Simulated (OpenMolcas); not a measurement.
**Cu²⁺ among point charges: CASSCF and CASPT2 levels and susceptibility**

How does a field of 8 point charges split the states of Cu²⁺, and what χT follows?

Program: OpenMolcas 26.06. Level of theory: state-averaged CASSCF and CASPT2, spin-orbit coupling by RASSI with atomic mean-field integrals. These are calculated values, not measurements, unless marked.

## Step 1: The atom as given

```
Species                           : Cu²⁺ (copper, Z = 29, 27 electrons)
Basis                             : ANO-RCC-VDZP [5s4p2d1f], 34 functions
Scalar Hamiltonian                : DKH2, point nucleus
Inactive shells                   : 1s 2s 2p 3s 3p
Active space                      : 9 electrons in 5 orbitals (3d)
Some configurations of this space : 3d⁹
Orbitals                          : optimised for each spin and parity, averaged over all roots
```

The outer shells:

3d9
```
3d [↑↓][↑↓][↑↓][↑↓][↑ ]
```

The ion sits among 8 point charges of -1.6 e arranged as a cube (Oh), 1.57 Å from the ion.

Each step is its own input file, run in one work folder so that later steps find the files of earlier ones. Labels, J, g values, rates, χT and fits are worked out afterwards by a script from the matrices that RASSI stores. The input lists half of the charges; inversion (Group=XYZ) makes the rest.

## Step 2: GATEWAY and SEWARD: basis and integrals

a.inp reads:

```
&GATEWAY
Coord
1

Cu 0.0 0.0 0.0
Basis=ANO-RCC-VDZP
Group=XYZ
NoMove
AngMom=0.0 0.0 0.0
AMFI
XField
4 Angstrom 0
0.906440 0.906440 0.906440 -1.600000
0.906440 0.906440 -0.906440 -1.600000
0.906440 -0.906440 0.906440 -1.600000
0.906440 -0.906440 -0.906440 -1.600000
&SEWARD
```

Log:

```text
Basis set label: CU.ANO-RCC...5S4P2D1F.

      Electronic valence basis set:
      ------------------
      Associated Effective Charge  29.000000 au
      Associated Actual Charge     29.000000 au
      Nuclear Model: Point charge

      Shell  nPrim  nBasis  Cartesian Spherical Contaminant
         s      21       5        X
         p      15       4        X
         d      10       2                 X
         f       6       1                 X
                  Relativistic Douglas-Kroll-Hess integrals:
                    - DKH order of Hamiltonian: 2
                    - DKH order of Properties : 0
                  Atomic mean-field integrals
```

## Step 3: Reference wave functions, doublets of even parity, 5 roots

a.inp reads:

```
&RASSCF
FileOrb=start.orb
Symmetry=1
Spin=2
nActEl=9 0 0
Inactive=3 6
Ras2=5 0
CIRoot=5 5 1
SDav=5
CIMx=300
Iter=120 100
PrWF=0.3
OrbListing=Nothing
MaxOrb=0
>>> COPY $Project.JobIph JOB001
```

start.orb holds the contracted functions of the basis, ordered by shell, or the orbitals of the step before.

Log (excerpt; [...] marks lines left out):

```text
[...]
      Number of active orbitals                  5
[...]
      Spin quantum number                      0.5
[...]
      Active orbitals                            5   0
[...]
      Number of CSFs                             5
      Number of root(s) required                 5
[...]
      Convergence after 11 iterations
[...]
      Natural orbitals and occupation numbers for root  1
      sym 1:   1.000000   2.000000   2.000000   2.000000   2.000000
      Natural orbitals and occupation numbers for root  2
      sym 1:   1.000000   2.000000   2.000000   2.000000   2.000000
      Natural orbitals and occupation numbers for root  3
      sym 1:   2.000000   2.000000   2.000000   1.000000   2.000000
::    RASSCF root number  1 Total energy:  -1660.89995436
::    RASSCF root number  2 Total energy:  -1660.89995436
::    RASSCF root number  3 Total energy:  -1660.89995436
::    RASSCF root number  4 Total energy:  -1660.86587523
::    RASSCF root number  5 Total energy:  -1660.86587523
```

## Step 4: State interaction with spin-orbit coupling

a.inp reads:

```
&RASSI
NrOfJobIphs=1 5
1 2 3 4 5
IphNames
JOB001
EJob
SpinOrbit
DIPRint=1.0
SOCoupling=1000.0
Subsets=2
Property=9
'ANGMOM' 1 'ANGMOM' 2 'ANGMOM' 3 'MLTPL  1' 1 'MLTPL  1' 2 'MLTPL  1' 3
'AMFI' 1 'AMFI' 2 'AMFI' 3
SOProperty=3
'ANGMOM' 1 'ANGMOM' 2 'ANGMOM' 3
```

Log (excerpt; [...] marks lines left out):

```text
SPIN-FREE ENERGIES:
  (Shifted by EMIN (a.u.) =      -1660.8999543644)
 SF State       Relative EMIN(au)   Rel lowest level(eV)    D:o, cm**(-1)      L_eff
     1             0.0000000000        0.0000000000              0.0000         2.0
     2             0.0000000000        0.0000000000              0.0000         2.0
     3             0.0000000000        0.0000000000              0.0000         2.0
     4             0.0340791304        0.9273403796           7479.5046         2.0
     5             0.0340791304        0.9273403796           7479.5046         2.0
     Dipole printing threshold changed to   1.00000000E+00
Eigenvalues of complex Hamiltonian:
   -----------------------------------
  (Shifted by EMIN (a.u.) =      -1660.8999543644)
 SO State       Relative EMIN(au)   Rel lowest level(eV)    D:o, cm**(-1)     J-value
     1            -0.0039461273        0.0000000000              0.0000         2.0
     2            -0.0039461273        0.0000000000              0.0000         2.0
     3             0.0013204981        0.1433121787           1155.8907         1.9
     4             0.0013204981        0.1433121787           1155.8907         1.9
     5             0.0013204981        0.1433121787           1155.8907         1.4
     6             0.0013204981        0.1433121787           1155.8907         1.3
     7             0.0347316959        1.0524771859           8488.8010         1.9
     8             0.0347316959        1.0524771859           8488.8010         1.9
     9             0.0347316959        1.0524771859           8488.8010         1.2
    10             0.0347316959        1.0524771859           8488.8010         1.2
Weights of the five most important spin-orbit-free states for each spin-orbit state.
[...]
```

These steps: 0.98 s of run time, 1 thread, shared host.

States without spin-orbit coupling:

```tsv
state	degeneracy	E (cm-1)	free-ion L (%)
2T2	3	0	D (100)
2E	2	7480	D (100)
```

With spin-orbit coupling:

```json
{"E (cm-1)": "0.0", "Degeneracy": "2", "Label": "Γ7", "2S+1": "2", "g": "2.00 2.00 2.00"}
{"E (cm-1)": "1156", "Degeneracy": "4", "Label": "Γ8", "2S+1": "2", "g": ""}
{"E (cm-1)": "8489", "Degeneracy": "4", "Label": "Γ8", "2S+1": "2", "g": ""}
```

Principal g values are given for doublets only; a zero marks a field direction without first-order Zeeman splitting.

Powder χT (cm³ K/mol): 0.38 at 2 K, 0.38 at 5 K, 0.39 at 10 K, 0.40 at 20 K, 0.43 at 50 K, 0.49 at 100 K, 0.55 at 150 K, 0.61 at 200 K, 0.66 at 250 K, 0.72 at 300 K.

A ligand-field fit to the states below 45000 cm-1 gives 10Dq = -7480 cm-1, the gap between the two states.

Orbitals of the lowest block (energies include the constant potential of the surroundings):

```tsv
shell	space	energy (hartree)	mean occupation	⟨r²⟩ (bohr²)
1s	inactive	-329.1752	2.000	0.00362
2s	inactive	-38.3927	2.000	0.0646
2p	inactive	-32.5369	6.000	0.0521
3s	inactive	-1.8944	2.000	0.581
3p	inactive	-0.0904	6.000	0.655
3d	RAS2		9.000	1.19
```

## Step 5: CASPT2: IPEA 0.25, imaginary shift 0.1 (closed shells correlated: 3s 3p)

a.inp reads:

```
>>> COPY JOB001 $Project.JobIph
&CASPT2
Multistate=5 1 2 3 4 5
NoMult
Frozen=2 3
IPEA=0.25
Imaginary=0.1
MaxIter=60
WThr=0.0 0.3 0.05
PrWF=0.5
NoMix
```

Log:

```text
Orbital specifications:
      -----------------------

      Symmetry species                           1   2
                                                ag  au
      Frozen orbitals                            2   3
      Inactive orbitals                          1   3
      Active orbitals                            5   0
      Secondary orbitals                         7  13
      Deleted orbitals                           0   0
      Number of basis functions                 15  19
Type of calculation                        SS-CASPT2
      Fock operator                              state-specific
      IPEA shift                                 0.25
      Real shift                                 0.00
      Imaginary shift                            0.10
      The input orbitals will be transformed to quasi-canonical
Reference energy:       -1660.8999543644
      E2 (Non-variational):      -0.5377707796
      Shift correction:          -0.0000475567
      E2 (Variational):          -0.5378183363
      Total energy:           -1661.4377727007
      Residual norm:              0.0000003336
      Reference weight:           0.92743
      Contributions to the CASPT2 correlation energy
      Active & Virtual Only:         -0.3104072296
      One Inactive Excited:          -0.1773366876
      Two Inactive Excited:          -0.0500268625
Reference energy:       -1660.8999543644
      E2 (Non-variational):      -0.5377708893
      Shift correction:          -0.0000475224
      E2 (Variational):          -0.5378184117
      Total energy:           -1661.4377727761
      Residual norm:              0.0000003353
      Reference weight:           0.92743
      Contributions to the CASPT2 correlation energy
      Active & Virtual Only:         -0.3104073327
      One Inactive Excited:          -0.1773366943
      Two Inactive Excited:          -0.0500268623
::    CASPT2 Root  1     Total energy:  -1661.43777270
::    CASPT2 Root  2     Total energy:  -1661.43777278
::    CASPT2 Root  3     Total energy:  -1661.43777273
::    CASPT2 Root  4     Total energy:  -1661.39891111
::    CASPT2 Root  5     Total energy:  -1661.39891571
```

Time for this run: 0.31 s (1 thread, shared host).

SS-CASPT2: lowest energy less the reference's lowest, -0.5378 hartree; reference weights 0.927 to 0.928.

States without spin-orbit coupling:

```tsv
state	degeneracy	E (cm-1)	free-ion L (%)
2T2	3	0	D (100)
2E	2	8529	D (100)
```

With spin-orbit coupling:

```csv
E (cm-1),Degeneracy,Label,2S+1,g
0,2,Γ7,2,2.00 2.00 2.00
1170,4,Γ8,2,
9520,4,Γ8,2,
```

Powder χT (cm³ K/mol): 0.38 at 2 K, 0.38 at 5 K, 0.39 at 10 K, 0.40 at 20 K, 0.43 at 50 K, 0.49 at 100 K, 0.54 at 150 K, 0.60 at 200 K, 0.65 at 250 K, 0.70 at 300 K.

A ligand-field fit to the states below 45000 cm-1 gives 10Dq = -8529 cm-1, the gap between the two states.

## Step 6: The methods side by side

A. CASSCF
B. SS-CASPT2, IPEA 0.25, imaginary shift 0.1 (closed shells correlated: 3s 3p)

```tsv
method	ground state	first state of that spin (cm-1)	first gap with spin-orbit (cm-1)	χT at 300 K
A	2T2	2E 7480	1155.9	0.72
B	2T2	2E 8529	1173.9	0.70
```

## Step 7: Outcome

```
                                            quantity                                                                        value
                                              method  SS-CASPT2, IPEA 0.25, imaginary shift 0.1 (closed shells correlated: 3s 3p)
                              spin-free ground state                                              2T2, 3-fold in its orbital part
first state of the same spin within the active space                                                              2E at 8530 cm⁻¹
                                        lowest level                                              2-fold Γ7, g = 2.00, 2.00, 2.00
                                          next level                                                                  1173.9 cm⁻¹
                                         χT at 300 K                                                               0.70 cm³ K/mol
                           effective moment at 300 K                                                                      2.37 μB
```

Cost by method:

```tsv
method	time of its own steps	time with the reference
A. CASSCF	0.98 s	0.98 s
B. SS-CASPT2, IPEA 0.25, imaginary shift 0.1, +3s 3p	0.31 s	1.3 s
```

Times are of one thread on a shared host.

**Reading.** The spin-free ground state (2T2) comes to 100 % from free-ion D terms and keeps the highest spin of the shell. χT at 300 K is 0.70, against 0.38 cm³ K/mol for the spin alone, so orbital moment adds to it. A ligand-field fit to the states below 45000 cm-1 gives 10Dq = -8529 cm-1, the gap between the two states. The field of point charges can differ much from that of real complexes. Point charges carry no covalency, so the field is a model and not that of real ligands.

Of two timed runs behind this, the shorter took 0.31 s of wall time and the longer 0.98 s, on one thread (processor not recorded).
